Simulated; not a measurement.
# ZrSiH3 (doublet): PBE, r2SCAN, PBE0, B3LYP, CAM-B3LYP over vertical spin and charge gaps and displaced geometries, def2-SVP, part 2 of 3

The steps go on from the part before.

## (14) PBE0, charge 0, doublet

File in.yaml:

```yaml
crystal:
  periodic: [false, false, false]
  atoms:
    - {symbol: Zr, position_ang: [0.000228, 0.000000, 0.700135]}
    - {symbol: Si, position_ang: [0.003895, 0.000000, -1.996032]}
    - {symbol: H, position_ang: [-1.420000, 0.000000, -2.475091]}
    - {symbol: H, position_ang: [0.645437, 1.194272, -2.636447]}
    - {symbol: H, position_ang: [0.645437, -1.194272, -2.636447]}
basis:
  gaussian: {orbitals: def2-SVP}
magnetization: {spin_polarized: true, initial_magnetization: 1}
hamiltonian: {xc: {name: PBE0}}
output: {orbitals: {seedname: orbitals}}
```

On the command line:

```bash
dft run in.yaml --threads 1 --pin off --events-out ev --progress --plain --max-ram 2393MiB
```

The log of the run, cut to the lines that bear on the results:

```text
Functional definition: PBE0
  name "PBE0"
  cite "Adamo & Barone, J. Chem. Phys. 110, 6158 (1999) doi:10.1063/1.478522"
  cite "Perdew, Burke & Ernzerhof, Phys. Rev. Lett. 77, 3865 (1996) doi:10.1103/PhysRevLett.77.3865"
  parent pbe
[...]
652 factors; integrals over basis functions are off by at most 1.1e-3 eV
[...]
mean field -9196.21441617 eV, -337.9546463764 hartree, gradient 3.1e-6 eV, S^2 1.612553; 5 other end points of the search recorded, 0 dependent functions left out
reference -9196.21444875 eV, -337.9546475735 hartree; 15, 14 occupied and 49, 50 virtual orbitals, 652 factors
Total energy: -9196.21444875 eV, -337.9546475735 hartree
```

Run time: 18 s. Hardware: 1 thread of Arm Neoverse V2, shared host.

From the report: ⟨S²⟩ of the determinant 1.613 (pure doublet: 0.75). The determinant is far from a pure spin state, so its energy mixes those of several spin states (harmless only where they are near-degenerate, as at dissociation).

## (15) PBE0, charge 0, quartet

in.yaml: that of step 14 with these lines changed.

```diff
@@ -10,4 +10,4 @@
   gaussian: {orbitals: def2-SVP}
-magnetization: {spin_polarized: true, initial_magnetization: 1}
+magnetization: {spin_polarized: true, initial_magnetization: 3}
 hamiltonian: {xc: {name: PBE0}}
-output: {orbitals: {seedname: orbitals}}
+output: {forces: true, orbitals: {seedname: orbitals}}
```

Launched as before.

The log of the run:

```text
Functional definition: PBE0
  name "PBE0"
  cite "Adamo & Barone, J. Chem. Phys. 110, 6158 (1999) doi:10.1063/1.478522"
  cite "Perdew, Burke & Ernzerhof, Phys. Rev. Lett. 77, 3865 (1996) doi:10.1103/PhysRevLett.77.3865"
  parent pbe
  parameter a = 0.25
  parameter kappa = 0.804
  parameter beta = 0.06672455060314922
  exchange = (1 - a)*pbe_x(kappa = kappa, mu = beta*pi^2/3) + a*exact_x
  correlation = pbe_c(beta = beta)
652 factors; integrals over basis functions are off by at most 1.1e-3 eV
mean field evaluation 1: about -9194.1205 eV, gradient 1.4e1 eV
mean field evaluation 2: about -9191.8935 eV, gradient 2.2e1 eV
mean field evaluation 4: about -9196.1048 eV, gradient 8.3e-1 eV
mean field evaluation 8: about -9196.1944 eV, gradient 5.7e-1 eV
mean field evaluation 16: about -9196.4979 eV, gradient 1.9e-1 eV
mean field evaluation 32: about -9196.4820 eV, gradient 1.0e-1 eV
mean field -9196.49869603 eV, -337.9650934683 hartree, gradient 4.4e-8 eV, S^2 3.758159; 5 other end points of the search recorded, 0 dependent functions left out
the calculation of the forces begins
reference -9196.49873235 eV, -337.9650948032 hartree; 16, 13 occupied and 48, 51 virtual orbitals, 652 factors
Total energy: -9196.49873235 eV, -337.9650948032 hartree
Atom 0 at     0.000228     0.000000     0.700135 Å, force     0.026129     0.000000     0.132389 eV/Å
Atom 1 at     0.003895     0.000000    -1.996032 Å, force    -0.014106     0.000000     0.115940 eV/Å
Atom 2 at    -1.420000     0.000000    -2.475091 Å, force    -0.128907     0.000000    -0.105134 eV/Å
Atom 3 at     0.645437     1.194272    -2.636447 Å, force     0.058441     0.123242    -0.071597 eV/Å
Atom 4 at     0.645437    -1.194272    -2.636447 Å, force     0.058441    -0.123242    -0.071597 eV/Å
Dipole moment:     0.002494    -0.000000     0.879091 e Å
```

Run time: 13 s. Hardware: 1 thread of Arm Neoverse V2, shared host.

From the report: ⟨S²⟩ of the determinant 3.758 (pure quartet: 3.75).

From charge 0, doublet: -0.284 eV.

The fields below are evaluated on a grid from the run's orbitals.

Frontier orbitals at PBE0/def2-SVP (alpha spin), with the share of their density that lies nearest to each atom:

```tsv
orbital	energy (eV)	lies on
HOMO	-4.92	Zr1 95 %
LUMO	-1.90	Zr1 94 %
```

ELF in a plane through or near 2 of the atoms.

Ten even steps from '0' (0.00) to '9' (0.99):
```
0000000000000000000000000000
0000000000000000000000000000
0000000000000000000000000000
0000000001343000000112211000
0000000036898310001123443100
0000000158999731111122344210
0000000158999843321112233210
0000000147999756621344211100
0000000024763217934788610000
0000000012314864946804830000
0000000012314854946714830000
0000000024762118934788610000
0000000147999756621244211100
0000000158999843321122333210
0000000158999731111123344210
0000000036887310001123433100
0000000001443000000112211000
0000000000000000000000000000
0000000000000000000000000000
0000000000000000000000000000
```
The map spans 10.2 Å across and 7.6 Å up, centred on the molecule. Atoms in the plane (x, y in Å): Zr1 (2.5, 0.0), Si2 (-0.2, 0.0).

log10 of the density (e/Å³) in the same plane.

Ten even steps from '0' (-4.0) to '9' (2.6):
```
0000000000000000000000000000
0000000000011000011111111000
0000000001111111111122111100
0000000012222222222222222110
0000001122333332223333322211
0000001233444443333343333221
0000001233455444444444433221
0000012234555554444555543322
0000012234555655555666644322
0000012234457975556656654322
0000012234457975556656654322
0000012234555655555666644322
0000012234555554444555543322
0000001233455444444444433221
0000001233444443333344333221
0000001122333332223333322211
0000000012222222222222222110
0000000001111111111122111100
0000000000011000011111111000
0000000000000000000000000000
```
The map spans 10.2 Å across and 7.6 Å up, centred on the molecule. Atoms in the plane (x, y in Å): Zr1 (2.5, 0.0), Si2 (-0.2, 0.0).

On the surface of density 0.002 e/bohr³ the electrostatic potential runs from -0.76 to 3.28 V.

The spin density lies nearest to Zr1 96 %.

## (16) PBE0, charge 1, singlet

in.yaml: that of step 15 with these lines changed.

```diff
@@ -10,3 +10,4 @@
   gaussian: {orbitals: def2-SVP}
-magnetization: {spin_polarized: true, initial_magnetization: 3}
+total_charge: 1
+magnetization: {spin_polarized: true, initial_magnetization: 0}
 hamiltonian: {xc: {name: PBE0}}
```

Same command.

The log of the run, cut to the lines that bear on the results:

```text
Functional definition: PBE0
  name "PBE0"
  cite "Adamo & Barone, J. Chem. Phys. 110, 6158 (1999) doi:10.1063/1.478522"
  cite "Perdew, Burke & Ernzerhof, Phys. Rev. Lett. 77, 3865 (1996) doi:10.1103/PhysRevLett.77.3865"
  parent pbe
[...]
652 factors; integrals over basis functions are off by at most 1.1e-3 eV
[...]
mean field -9189.57134808 eV, -337.7105181269 hartree, gradient 4.5e-9 eV, S^2 1.003605; 14 other end points of the search recorded, 0 dependent functions left out
[...]
WARN: the results are in doubt because the forces break the atoms' symmetry
[...]
Atom 1 at     0.003895     0.000000    -1.996032 Å, force    -0.025836     0.065325    -0.882247 eV/Å
Atom 2 at    -1.420000     0.000000    -2.475091 Å, force    -0.105121    -0.013076     0.278586 eV/Å
Atom 3 at     0.645437     1.194272    -2.636447 Å, force     0.056242     0.096108     0.315287 eV/Å
Atom 4 at     0.645437    -1.194272    -2.636447 Å, force     0.060400    -0.132959     0.325044 eV/Å
Dipole moment:     0.021698     0.030474     1.074779 e Å
In doubt: the forces break the atoms' symmetry
```

It took 80 s on 1 thread of Arm Neoverse V2, shared host.

From the report: ⟨S²⟩ of the determinant 1.004 (pure singlet: 0.00). The determinant is far from a pure spin state, so its energy mixes those of several spin states (harmless only where they are near-degenerate, as at dissociation). The program marks this result as in doubt; its last lines say why.

From charge 0, doublet: +6.643 eV.

## (17) PBE0, charge 1, triplet

in.yaml: that of step 16 with these lines changed.

```diff
@@ -11,4 +11,4 @@
 total_charge: 1
-magnetization: {spin_polarized: true, initial_magnetization: 0}
+magnetization: {spin_polarized: true, initial_magnetization: 2}
 hamiltonian: {xc: {name: PBE0}}
-output: {forces: true, orbitals: {seedname: orbitals}}
+output: {orbitals: {seedname: orbitals}}
```

Same command.

The log of the run, cut to the lines that bear on the results:

```text
Functional definition: PBE0
  name "PBE0"
  cite "Adamo & Barone, J. Chem. Phys. 110, 6158 (1999) doi:10.1063/1.478522"
  cite "Perdew, Burke & Ernzerhof, Phys. Rev. Lett. 77, 3865 (1996) doi:10.1103/PhysRevLett.77.3865"
  parent pbe
[...]
652 factors; integrals over basis functions are off by at most 1.1e-3 eV
[...]
mean field -9189.79373458 eV, -337.7186906799 hartree, gradient 6.3e-6 eV, S^2 2.011107; 8 other end points of the search recorded, 0 dependent functions left out
reference -9189.79376674 eV, -337.7186918616 hartree; 15, 13 occupied and 49, 51 virtual orbitals, 652 factors
Total energy: -9189.79376674 eV, -337.7186918616 hartree
```

Wall time 38 s (1 thread of Arm Neoverse V2, shared host).

From the report: ⟨S²⟩ of the determinant 2.011 (pure triplet: 2.00).

From charge 0, doublet: +6.421 eV.

## (18) PBE0, displaced geometry v1

File in.yaml:

```yaml
crystal:
  periodic: [false, false, false]
  atoms:
    - {symbol: Zr, position_ang: [0.001297, 0.003541, 0.703957]}
    - {symbol: Si, position_ang: [0.004131, -0.012602, -2.003363]}
    - {symbol: H, position_ang: [-1.371800, 0.046708, -2.525035]}
    - {symbol: H, position_ang: [0.590860, 1.178166, -2.656589]}
    - {symbol: H, position_ang: [0.548475, -1.194200, -2.708078]}
basis:
  gaussian: {orbitals: def2-SVP}
magnetization: {spin_polarized: true, initial_magnetization: 1}
hamiltonian: {xc: {name: PBE0}}
output: {orbitals: {seedname: orbitals}}
```

The command is unchanged.

The log of the run, cut to the lines that bear on the results:

```text
Functional definition: PBE0
  name "PBE0"
  cite "Adamo & Barone, J. Chem. Phys. 110, 6158 (1999) doi:10.1063/1.478522"
  cite "Perdew, Burke & Ernzerhof, Phys. Rev. Lett. 77, 3865 (1996) doi:10.1103/PhysRevLett.77.3865"
  parent pbe
[...]
652 factors; integrals over basis functions are off by at most 1.0e-3 eV
[...]
mean field -9196.16304674 eV, -337.9527585844 hartree, gradient 8.1e-6 eV, S^2 1.619270; 8 other end points of the search recorded, 0 dependent functions left out
reference -9196.16307909 eV, -337.9527597734 hartree; 15, 14 occupied and 49, 50 virtual orbitals, 652 factors
Total energy: -9196.16307909 eV, -337.9527597734 hartree
```

It took 25 s on 1 thread of Arm Neoverse V2, shared host.

From the report: ⟨S²⟩ of the determinant 1.619 (pure doublet: 0.75). The determinant is far from a pure spin state, so its energy mixes those of several spin states (harmless only where they are near-degenerate, as at dissociation).

From charge 0, doublet: +0.051 eV.

## (19) PBE0, displaced geometry v2

File in.yaml:

```yaml
crystal:
  periodic: [false, false, false]
  atoms:
    - {symbol: Zr, position_ang: [0.039741, -0.000260, 0.697936]}
    - {symbol: Si, position_ang: [-0.121466, 0.008114, -1.986637]}
    - {symbol: H, position_ang: [-1.468741, -0.024310, -2.473876]}
    - {symbol: H, position_ang: [0.679805, 1.114693, -2.617018]}
    - {symbol: H, position_ang: [0.576746, -1.292985, -2.719902]}
basis:
  gaussian: {orbitals: def2-SVP}
magnetization: {spin_polarized: true, initial_magnetization: 1}
hamiltonian: {xc: {name: PBE0}}
output: {orbitals: {seedname: orbitals}}
```

Same command.

The log of the run, cut to the lines that bear on the results:

```text
Functional definition: PBE0
  name "PBE0"
  cite "Adamo & Barone, J. Chem. Phys. 110, 6158 (1999) doi:10.1063/1.478522"
  cite "Perdew, Burke & Ernzerhof, Phys. Rev. Lett. 77, 3865 (1996) doi:10.1103/PhysRevLett.77.3865"
  parent pbe
[...]
652 factors; integrals over basis functions are off by at most 1.1e-3 eV
[...]
mean field -9196.00260310 eV, -337.9468623895 hartree, gradient 4.3e-6 eV, S^2 1.615614; 8 other end points of the search recorded, 0 dependent functions left out
reference -9196.00263576 eV, -337.9468635898 hartree; 15, 14 occupied and 49, 50 virtual orbitals, 652 factors
Total energy: -9196.00263576 eV, -337.9468635898 hartree
```

Wall time 25 s (1 thread of Arm Neoverse V2, shared host).

From the report: ⟨S²⟩ of the determinant 1.616 (pure doublet: 0.75). The determinant is far from a pure spin state, so its energy mixes those of several spin states (harmless only where they are near-degenerate, as at dissociation).

From charge 0, doublet: +0.212 eV.

Orbitals, density, ELF and potential are computed afterwards from the orbital file.

Frontier orbitals at PBE0/def2-SVP (alpha spin), with the share of their density that lies nearest to each atom:

```tsv
orbital	energy (eV)	lies on
HOMO-1	-5.09	Zr1 94 %
HOMO	-5.07	Zr1 95 %
LUMO	-2.03	Zr1 89 %
```

ELF in a plane through or near 2 of the atoms.

Ten even steps from ' ' (0.00) to '@' (0.93):
```
                                                        
                                                        
                                      ........          
                                    ..::----::..        
                    ::----..        ::==++++==--::..    
                  ..==****--........::--========--::..  
                  ::++####++------....::--::::::::....  
                  ..==****====####::..==**++::..        
                ....==++--..::%%@@----##%%%%++..        
                ..::==..::%%==++@@++##%%  --@@--        
                ..::==..--##====@@++**%%--++%%--        
                ....==++::....##@@==::**%%%%==..        
                ..::++%%%%++==**##--..::++++::........  
                ..::##@@@@%%++----......----==++++==::  
                ..::##@@@@**--........::==**######==::  
                  ..++##**--..      ..::++**####++::    
                    ..::::            ..----==--..      
                                        ......          
                                                        
                                                        
```
The map spans 10.2 Å across and 7.7 Å up, centred on the molecule. Atoms in the plane (x, y in Å): Zr1 (2.5, 0.0), Si2 (-0.2, 0.0).

On the surface of density 0.002 e/bohr³ the electrostatic potential runs from -0.79 to 3.33 V.

The spin density lies nearest to Zr1 95 %.

## (20) B3LYP, charge 0, doublet

File in.yaml:

```yaml
crystal:
  periodic: [false, false, false]
  atoms:
    - {symbol: Zr, position_ang: [0.000228, 0.000000, 0.700135]}
    - {symbol: Si, position_ang: [0.003895, 0.000000, -1.996032]}
    - {symbol: H, position_ang: [-1.420000, 0.000000, -2.475091]}
    - {symbol: H, position_ang: [0.645437, 1.194272, -2.636447]}
    - {symbol: H, position_ang: [0.645437, -1.194272, -2.636447]}
basis:
  gaussian: {orbitals: def2-SVP}
magnetization: {spin_polarized: true, initial_magnetization: 1}
hamiltonian: {xc: {name: B3LYP}}
```

Same command.

The log of the run, cut to the lines that bear on the results:

```text
Functional definition: B3LYP
  name "B3LYP"
  cite "Stephens, Devlin, Chabalowski & Frisch, J. Phys. Chem. 98, 11623 (1994) doi:10.1021/j100096a001"
  cite "Becke, Phys. Rev. A 38, 3098 (1988) doi:10.1103/PhysRevA.38.3098"
  cite "Lee, Yang & Parr, Phys. Rev. B 37, 785 (1988) doi:10.1103/PhysRevB.37.785"
  cite "Vosko, Wilk & Nusair, Can. J. Phys. 58, 1200 (1980) doi:10.1139/p80-159"
[...]
652 factors; integrals over basis functions are off by at most 1.1e-3 eV
[...]
mean field -9201.09389488 eV, -338.1339639114 hartree, gradient 5.8e-6 eV, S^2 1.546152; 5 other end points of the search recorded, 0 dependent functions left out
reference -9201.09413219 eV, -338.1339726324 hartree; 15, 14 occupied and 49, 50 virtual orbitals, 652 factors
Total energy: -9201.09413219 eV, -338.1339726324 hartree
```

Wall time 17 s (1 thread of Arm Neoverse V2, shared host).

From the report: ⟨S²⟩ of the determinant 1.546 (pure doublet: 0.75). The determinant is far from a pure spin state, so its energy mixes those of several spin states (harmless only where they are near-degenerate, as at dissociation).

## (21) B3LYP, charge 0, quartet

in.yaml: that of step 20 with these lines changed.

```diff
@@ -10,3 +10,3 @@
   gaussian: {orbitals: def2-SVP}
-magnetization: {spin_polarized: true, initial_magnetization: 1}
+magnetization: {spin_polarized: true, initial_magnetization: 3}
 hamiltonian: {xc: {name: B3LYP}}
```

Same command.

The log of the run, cut to the lines that bear on the results:

```text
Functional definition: B3LYP
  name "B3LYP"
  cite "Stephens, Devlin, Chabalowski & Frisch, J. Phys. Chem. 98, 11623 (1994) doi:10.1021/j100096a001"
  cite "Becke, Phys. Rev. A 38, 3098 (1988) doi:10.1103/PhysRevA.38.3098"
  cite "Lee, Yang & Parr, Phys. Rev. B 37, 785 (1988) doi:10.1103/PhysRevB.37.785"
  cite "Vosko, Wilk & Nusair, Can. J. Phys. 58, 1200 (1980) doi:10.1139/p80-159"
[...]
652 factors; integrals over basis functions are off by at most 1.1e-3 eV
[...]
mean field -9201.25963688 eV, -338.1400548176 hartree, gradient 9.8e-6 eV, S^2 3.754199; 4 other end points of the search recorded, 0 dependent functions left out
reference -9201.25987866 eV, -338.1400637027 hartree; 16, 13 occupied and 48, 51 virtual orbitals, 652 factors
Total energy: -9201.25987866 eV, -338.1400637027 hartree
```

Wall time 9 s (1 thread of Arm Neoverse V2, shared host).

From the report: ⟨S²⟩ of the determinant 3.754 (pure quartet: 3.75).

From charge 0, doublet: -0.166 eV.

## (22) B3LYP, charge 1, singlet

in.yaml: that of step 21 with these lines changed.

```diff
@@ -10,3 +10,4 @@
   gaussian: {orbitals: def2-SVP}
-magnetization: {spin_polarized: true, initial_magnetization: 3}
+total_charge: 1
+magnetization: {spin_polarized: true, initial_magnetization: 0}
 hamiltonian: {xc: {name: B3LYP}}
```

Same command.

The log of the run, cut to the lines that bear on the results:

```text
Functional definition: B3LYP
  name "B3LYP"
  cite "Stephens, Devlin, Chabalowski & Frisch, J. Phys. Chem. 98, 11623 (1994) doi:10.1021/j100096a001"
  cite "Becke, Phys. Rev. A 38, 3098 (1988) doi:10.1103/PhysRevA.38.3098"
  cite "Lee, Yang & Parr, Phys. Rev. B 37, 785 (1988) doi:10.1103/PhysRevB.37.785"
  cite "Vosko, Wilk & Nusair, Can. J. Phys. 58, 1200 (1980) doi:10.1139/p80-159"
[...]
652 factors; integrals over basis functions are off by at most 1.1e-3 eV
[...]
mean field -9194.42696195 eV, -337.8889586451 hartree, gradient 7.4e-6 eV, S^2 1.000452; 10 other end points of the search recorded, 0 dependent functions left out
reference -9194.42719544 eV, -337.8889672258 hartree; 14, 14 occupied and 50, 50 virtual orbitals, 652 factors
Total energy: -9194.42719544 eV, -337.8889672258 hartree
```

It took 2 min on 1 thread of Arm Neoverse V2, shared host.

From the report: ⟨S²⟩ of the determinant 1.000 (pure singlet: 0.00). The determinant is far from a pure spin state, so its energy mixes those of several spin states (harmless only where they are near-degenerate, as at dissociation).

From charge 0, doublet: +6.667 eV.

## (23) B3LYP, charge 1, triplet

in.yaml: that of step 22 with these lines changed.

```diff
@@ -11,3 +11,3 @@
 total_charge: 1
-magnetization: {spin_polarized: true, initial_magnetization: 0}
+magnetization: {spin_polarized: true, initial_magnetization: 2}
 hamiltonian: {xc: {name: B3LYP}}
```

The command is unchanged.

The log of the run, cut to the lines that bear on the results:

```text
Functional definition: B3LYP
  name "B3LYP"
  cite "Stephens, Devlin, Chabalowski & Frisch, J. Phys. Chem. 98, 11623 (1994) doi:10.1021/j100096a001"
  cite "Becke, Phys. Rev. A 38, 3098 (1988) doi:10.1103/PhysRevA.38.3098"
  cite "Lee, Yang & Parr, Phys. Rev. B 37, 785 (1988) doi:10.1103/PhysRevB.37.785"
  cite "Vosko, Wilk & Nusair, Can. J. Phys. 58, 1200 (1980) doi:10.1139/p80-159"
[...]
652 factors; integrals over basis functions are off by at most 1.1e-3 eV
[...]
mean field -9194.60094143 eV, -337.8953522730 hartree, gradient 3.5e-6 eV, S^2 2.006048; 6 other end points of the search recorded, 0 dependent functions left out
reference -9194.60117710 eV, -337.8953609338 hartree; 15, 13 occupied and 49, 51 virtual orbitals, 652 factors
Total energy: -9194.60117710 eV, -337.8953609338 hartree
```

It took 44 s on 1 thread of Arm Neoverse V2, shared host.

From the report: ⟨S²⟩ of the determinant 2.006 (pure triplet: 2.00).

From charge 0, doublet: +6.493 eV.

## (24) B3LYP, displaced geometry v1

File in.yaml:

```yaml
crystal:
  periodic: [false, false, false]
  atoms:
    - {symbol: Zr, position_ang: [0.001297, 0.003541, 0.703957]}
    - {symbol: Si, position_ang: [0.004131, -0.012602, -2.003363]}
    - {symbol: H, position_ang: [-1.371800, 0.046708, -2.525035]}
    - {symbol: H, position_ang: [0.590860, 1.178166, -2.656589]}
    - {symbol: H, position_ang: [0.548475, -1.194200, -2.708078]}
basis:
  gaussian: {orbitals: def2-SVP}
magnetization: {spin_polarized: true, initial_magnetization: 1}
hamiltonian: {xc: {name: B3LYP}}
```

Same command.

The log of the run, cut to the lines that bear on the results:

```text
Functional definition: B3LYP
  name "B3LYP"
  cite "Stephens, Devlin, Chabalowski & Frisch, J. Phys. Chem. 98, 11623 (1994) doi:10.1021/j100096a001"
  cite "Becke, Phys. Rev. A 38, 3098 (1988) doi:10.1103/PhysRevA.38.3098"
  cite "Lee, Yang & Parr, Phys. Rev. B 37, 785 (1988) doi:10.1103/PhysRevB.37.785"
  cite "Vosko, Wilk & Nusair, Can. J. Phys. 58, 1200 (1980) doi:10.1139/p80-159"
[...]
652 factors; integrals over basis functions are off by at most 1.0e-3 eV
[...]
mean field -9201.04378156 eV, -338.1321222807 hartree, gradient 5.7e-6 eV, S^2 1.555950; 8 other end points of the search recorded, 0 dependent functions left out
reference -9201.04401802 eV, -338.1321309705 hartree; 15, 14 occupied and 49, 50 virtual orbitals, 652 factors
Total energy: -9201.04401802 eV, -338.1321309705 hartree
```

Wall time 23 s (1 thread of Arm Neoverse V2, shared host).

From the report: ⟨S²⟩ of the determinant 1.556 (pure doublet: 0.75). The determinant is far from a pure spin state, so its energy mixes those of several spin states (harmless only where they are near-degenerate, as at dissociation).

From charge 0, doublet: +0.050 eV.

(Part 2 of 3 ends here.)
